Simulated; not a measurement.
**BeSiH (quartet): correlated methods under varied settings at angle Be2–Si1–H3 = 155.1°**

What do other methods and options give for BeSiH (quartet) at this geometry, and how long do they take?

The runs use an electronic-structure code, Gaussian basis; the settings change from run to run.

11 further runs of the same task are left out: 8 that didn't finish, 3 set aside as unsound or not needed. Runs told in other sessions of the task aren't counted.

## Step 1: The system

The geometry derives from a PBE0/def2-TZVP stationary point (not a proven minimum). One angle is set to the value named; bond lengths are kept.

3 atoms, charge 0, spin multiplicity 4.

Atoms are counted from 1 here; the program's logs count them from 0.

Bond lengths: Si1–Be2 2.079 Å, Si1–H3 1.489 Å. Angles: Be2–Si1–H3 155.1°.

## Step 2: NEVPT2(5,4)/6-31G

in.yaml reads:

```yaml
crystal:
  periodic: [false, false, false]
  atoms:
    - {symbol: Si, position_ang: [-0.114505, 0.000000, 0.441716]}
    - {symbol: Be, position_ang: [0.333745, 0.000000, -1.588591]}
    - {symbol: H, position_ang: [0.206526, 0.000000, 1.895799]}
basis:
  gaussian: {orbitals: 6-31G, point_charges: [{charge: -0.50, position_ang: [4.408, -0.453, -0.714]}]}
magnetization: {spin_polarized: false, initial_magnetization: 3}
correlation: {method: sc_nevpt2, electrons: valence, active_space: {window: {electrons: 5, orbitals: 4}}}
scf: {lower_state_search: full}
```

Launch:

```bash
dft run in.yaml --threads 1 --pin off --events-out ev --progress --plain --max-ram 2393MiB
```

Standard output:

```text
Functional definition: HF
  name "HF"
  cite "Fock, Z. Phys. 61, 126 (1930) doi:10.1007/BF01340294"
  parent pbe
  exchange = exact_x
  correlation = 0
297 factors; integrals over basis functions are off by at most 2.2e-4 eV
mean field evaluation 1: about -8271.1737 eV, gradient 7.0e0 eV
mean field evaluation 2: about -8271.1788 eV, gradient 7.0e0 eV
mean field evaluation 4: about -8272.3474 eV, gradient 1.0e0 eV
mean field evaluation 8: about -8272.3759 eV, gradient 2.2e-3 eV
mean field evaluation 16: about -8255.3379 eV, gradient 3.1e1 eV
mean field evaluation 32: about -8272.3699 eV, gradient 1.5e-1 eV
mean field evaluation 64: about -8272.2090 eV, gradient 2.9e0 eV
mean field -8272.37590512 eV, -304.0042072954 hartree, gradient 7.8e-6 eV, S^2 3.750000; 5 other end points of the search recorded, 0 dependent functions left out
reference -8272.37590512 eV, -304.0042072954 hartree; 11, 8 occupied and 13, 16 virtual orbitals, 297 factors
state -8272.37590512 eV, -304.0042072954 hartree
state -8272.37590512 eV, -304.0042072954 hartree; corrected -8273.50561962 eV, -304.0457235376 hartree
WARN: 1 active orbitals are nearly empty or full. The corrections depend on them more than the energy does, and are more stable in an active space without them
Total energy: -8273.50561962 eV, -304.0457235376 hartree
```

Wall time 0.27 s (1 thread of Arm Neoverse V2, shared host).

From the report: 4 determinants; active occupations 2.00, 1.00, 1.00, 1.00. The report marks this result as in doubt.

## Step 3: CCSD(T) on ROHF/6-31G

in.yaml reads:

```yaml
crystal:
  periodic: [false, false, false]
  atoms:
    - {symbol: Si, position_ang: [-0.114505, 0.000000, 0.441716]}
    - {symbol: Be, position_ang: [0.333745, 0.000000, -1.588591]}
    - {symbol: H, position_ang: [0.206526, 0.000000, 1.895799]}
basis:
  gaussian: {orbitals: 6-31G}
magnetization: {spin_polarized: false, initial_magnetization: 3}
correlation: {method: ccsd_t, electrons: valence}
output: {forces: true}
```

Same command.

Standard output, shortened:

```text
Functional definition: HF
  name "HF"
  cite "Fock, Z. Phys. 61, 126 (1930) doi:10.1007/BF01340294"
  parent pbe
[...]
297 factors; integrals over basis functions are off by at most 2.2e-4 eV
[...]
mean field -8272.27895522 eV, -304.0006444524 hartree, gradient 1.1e-6 eV, S^2 3.750000; 2 other end points of the search recorded, 0 dependent functions left out
[...]
determinant -8272.27895522 eV, -304.0006444524 hartree, with singles and doubles -8274.03390007 eV, -304.0651374859 hartree
determinant -8269.39777845 eV, -303.8947631590 hartree, with singles and doubles -8271.19284525 eV, -303.9607306472 hartree
determinant -8268.96469464 eV, -303.8788476223 hartree, with singles and doubles -8270.47864583 eV, -303.9344843027 hartree
5 core orbitals not correlated, not the lowest: weight in the atoms' cores, before any rotation towards them, 1.000 or more for the frozen orbitals, at most 0.000 for the correlated occupied ones
reference -8272.27895522 eV, -304.0006444524 hartree; 6, 3 occupied and 13, 16 virtual orbitals, 297 factors
second order -1.16925669 eV of doubles, -0.05750981 eV of singles
cycle   1  -1.75476407 eV  change    1.8e-4 eV  update   5.3e-4
[...]
cycle   9  -1.75473159 eV  change    1.0e-6 eV  update   5.3e-7
perturbative correction -0.04206207 eV, -0.0015457524 hartree
[...]
Total energy: -8274.07574887 eV, -304.0666754011 hartree
Atom 0 at    -0.114505     0.000000     0.441716 Å, force    -0.264414     0.000000     0.063576 eV/Å
Atom 1 at     0.333745     0.000000    -1.588591 Å, force     0.138397    -0.000000    -0.607930 eV/Å
Atom 2 at     0.206526     0.000000     1.895799 Å, force     0.126017    -0.000000     0.544354 eV/Å
Dipole moment:     0.053990     0.000000     0.104175 e Å
```

Wall time 0.66 s (1 thread of Arm Neoverse V2, shared host).

From the report: correlation -1.7968 eV; T1 0.028; largest double amplitude 0.05.

## Step 4: CCSD on UHF/aug-cc-pVDZ

in.yaml reads:

```yaml
crystal:
  periodic: [false, false, false]
  atoms:
    - {symbol: Si, position_ang: [-0.114505, 0.000000, 0.441716]}
    - {symbol: Be, position_ang: [0.333745, 0.000000, -1.588591]}
    - {symbol: H, position_ang: [0.206526, 0.000000, 1.895799]}
basis:
  gaussian: {orbitals: aug-cc-pVDZ}
magnetization: {spin_polarized: true, initial_magnetization: 3}
correlation: {method: ccsd, electrons: outside_noble_gas}
scf: {lower_state_search: full}
```

Launched as before.

Standard output, shortened:

```text
Functional definition: HF
  name "HF"
  cite "Fock, Z. Phys. 61, 126 (1930) doi:10.1007/BF01340294"
  parent pbe
[...]
573 factors; integrals over basis functions are off by at most 9.3e-4 eV
[...]
mean field -8273.47294488 eV, -304.0445227628 hartree, gradient 9.0e-6 eV, S^2 3.785123; 5 other end points of the search recorded, 0 dependent functions left out
determinant -8273.47294488 eV, -304.0445227628 hartree, with singles and doubles -8276.53891168 eV, -304.1571949647 hartree
determinant -8270.78454080 eV, -303.9457257352 hartree, with singles and doubles -8273.90116313 eV, -304.0602594932 hartree
determinant -8270.49825162 eV, -303.9352048018 hartree, with singles and doubles -8273.42132332 eV, -304.0426257058 hartree
determinant -8270.43853985 eV, -303.9330104348 hartree, with singles and doubles -8273.50443861 eV, -304.0456801364 hartree
6 core orbitals not correlated: weight in the atoms' cores, before any rotation towards them, 1.000 or more for the frozen orbitals, at most 0.000 for the correlated occupied ones
reference -8273.47294488 eV, -304.0445227628 hartree; 5, 2 occupied and 48, 51 virtual orbitals, 573 factors
second order -2.35270318 eV of doubles, -0.00000000 eV of singles
cycle   1  -3.05701077 eV  change   -9.7e-2 eV  update   1.8e-2
[...]
cycle  10  -3.06893321 eV  change   -7.3e-8 eV  update   7.9e-6
Total energy: -8276.54187809 eV, -304.1573039782 hartree
```

It took 2.1 s on 1 thread of Arm Neoverse V2, shared host.

From the report: ⟨S²⟩ of the determinant 3.785 (pure quartet: 3.75); correlation -3.0689 eV; T1 0.027; largest double amplitude 0.03.

## Step 5: MRCISD+Q(7,7)/6-31G

in.yaml reads:

```yaml
crystal:
  periodic: [false, false, false]
  atoms:
    - {symbol: Si, position_ang: [-0.114505, 0.000000, 0.441716]}
    - {symbol: Be, position_ang: [0.333745, 0.000000, -1.588591]}
    - {symbol: H, position_ang: [0.206526, 0.000000, 1.895799]}
basis:
  gaussian: {orbitals: 6-31G}
magnetization: {spin_polarized: false, initial_magnetization: 3}
correlation: {method: fic_mrcisd_q, electrons: outside_noble_gas, active_space: {window: {electrons: 7, orbitals: 7}, states: [{multiplicity: 4, weights: [1, 0.5]}, {multiplicity: 6, weights: [1]}], root: 1}}
scf: {lower_state_search: full}
```

The command is unchanged.

Standard output, shortened:

```text
Functional definition: HF
  name "HF"
  cite "Fock, Z. Phys. 61, 126 (1930) doi:10.1007/BF01340294"
  parent pbe
[...]
492 factors; integrals over basis functions are off by at most 1.2e-7 eV
[...]
mean field -8272.27900377 eV, -304.0006462363 hartree, gradient 1.2e-6 eV, S^2 3.750000; 5 other end points of the search recorded, 0 dependent functions left out
reference -8272.27900377 eV, -304.0006462363 hartree; 11, 8 occupied and 13, 16 virtual orbitals, 492 factors
state -8272.86724485 eV, -304.0222636974 hartree
state -8270.08292127 eV, -303.9199416931 hartree
contracted CI cycle   1: correlation 0.00000000 eV, 0.0000000000 hartree, residual 5.90e0 eV
contracted CI cycle   2: correlation -1.06562360 eV, -0.0391609451 hartree, residual 1.51e0 eV
contracted CI cycle   3: correlation -1.13658366 eV, -0.0417686789 hartree, residual 4.70e-1 eV
[...]
state -8267.31151364 eV, -303.8180943414 hartree
contracted CI cycle   1: correlation 0.00000000 eV, 0.0000000000 hartree, residual 4.83e0 eV
contracted CI cycle   2: correlation -0.73803307 eV, -0.0271222151 hartree, residual 1.13e0 eV
contracted CI cycle   3: correlation -0.77704624 eV, -0.0285559226 hartree, residual 3.29e-1 eV
contracted CI cycle   4: correlation -0.78135239 eV, -0.0287141709 hartree, residual 1.35e-1 eV
contracted CI cycle   5: correlation -0.78206671 eV, -0.0287404213 hartree, residual 6.22e-2 eV
contracted CI cycle   6: correlation -0.78217749 eV, -0.0287444927 hartree, residual 2.20e-2 eV
contracted CI cycle   7: correlation -0.78219188 eV, -0.0287450213 hartree, residual 7.67e-3 eV
contracted CI cycle   8: correlation -0.78219362 eV, -0.0287450855 hartree, residual 2.94e-3 eV
contracted CI cycle   9: correlation -0.78219388 eV, -0.0287450949 hartree, residual 1.08e-3 eV
state -8267.31151364 eV, -303.8180943414 hartree; corrected -8268.11912354 eV, -303.8477734578 hartree
Total energy: -8271.23569052 eV, -303.9623051819 hartree
```

Run time: 3.5 s. Hardware: 1 thread of Arm Neoverse V2, shared host.

From the report: 261 determinants; active occupations (of the averaged states) 1.97, 1.58, 1.00, 1.00, 0.81, 0.60, 0.03.

## Step 6: CCSDT/def2-SVPD

in.yaml reads:

```yaml
crystal:
  periodic: [false, false, false]
  atoms:
    - {symbol: Si, position_ang: [-0.114505, 0.000000, 0.441716]}
    - {symbol: Be, position_ang: [0.333745, 0.000000, -1.588591]}
    - {symbol: H, position_ang: [0.206526, 0.000000, 1.895799]}
basis:
  gaussian: {orbitals: def2-SVPD}
magnetization: {spin_polarized: false, initial_magnetization: 3}
hamiltonian: {xc: {name: B3LYP}}
correlation: {method: ccsdt, electrons: outside_noble_gas}
scf: {lower_state_search: full}
```

Same command.

Standard output, shortened:

```text
Functional definition: B3LYP
  name "B3LYP"
  cite "Stephens, Devlin, Chabalowski & Frisch, J. Phys. Chem. 98, 11623 (1994) doi:10.1021/j100096a001"
  cite "Becke, Phys. Rev. A 38, 3098 (1988) doi:10.1103/PhysRevA.38.3098"
  cite "Lee, Yang & Parr, Phys. Rev. B 37, 785 (1988) doi:10.1103/PhysRevB.37.785"
  cite "Vosko, Wilk & Nusair, Can. J. Phys. 58, 1200 (1980) doi:10.1139/p80-159"
[...]
718 factors; integrals over basis functions are off by at most 2.2e-7 eV
[...]
mean field -8288.64459468 eV, -304.6020706094 hartree, gradient 2.8e-6 eV, S^2 3.750000; 5 other end points of the search recorded, 0 dependent functions left out
[...]
6 core orbitals not correlated: weight in the atoms' cores, before any rotation towards them, 1.000 or more for the frozen orbitals, at most 0.000 for the correlated occupied ones
reference -8270.04060889 eV, -303.9183867420 hartree; 5, 2 occupied and 33, 36 virtual orbitals, 718 factors
second order -2.49976831 eV of doubles, -0.19908837 eV of singles
cycle   1  -3.10982615 eV  change   -4.1e-1 eV  update   6.4e-2
[...]
cycle  16  -3.40332980 eV  change    6.4e-7 eV  update   5.7e-7
Total energy: -8273.44393870 eV, -304.0434568054 hartree
```

It took 7 s on 1 thread of Arm Neoverse V2, shared host.

From the report: correlation -3.4033 eV; T1 0.026; largest double amplitude 0.04. The orbitals are Kohn-Sham ones, so correlation energy and T1 don't compare with those on Hartree-Fock orbitals.

## Step 7: The runs in one table

 † marks a result that the program doubts.

```tsv
level	correlated	functions	energy (eV)	time
NEVPT2(5,4)/6-31G (beside a point charge) †	valence	24	-8273.5056	0.27 s
CCSD(T) on ROHF/6-31G	valence	24	-8274.0757	0.66 s
CCSD on UHF/aug-cc-pVDZ	outside noble gas	59	-8276.5419	2.1 s
MRCISD+Q(7,7)/6-31G (excited root 1 of an average)	outside noble gas	24	-8271.2357	3.5 s
CCSDT/def2-SVPD (on B3LYP orbitals)	outside noble gas	44	-8273.4439	7 s
```

## Step 8: What came out

| quantity | value |
| --- | --- |
| runs | 5 |
| quickest | NEVPT2(5,4)/6-31G (beside a point charge) †, 0.27 s |
| slowest | CCSDT/def2-SVPD (on B3LYP orbitals), 7 s |

What this shows: Total energies in different bases, with other cores or another treatment of relativity can't be set against each other. CCSDT/def2-SVPD (on B3LYP orbitals) took 26 times as long as NEVPT2(5,4)/6-31G (beside a point charge) †; the jobs differ in more than the method.
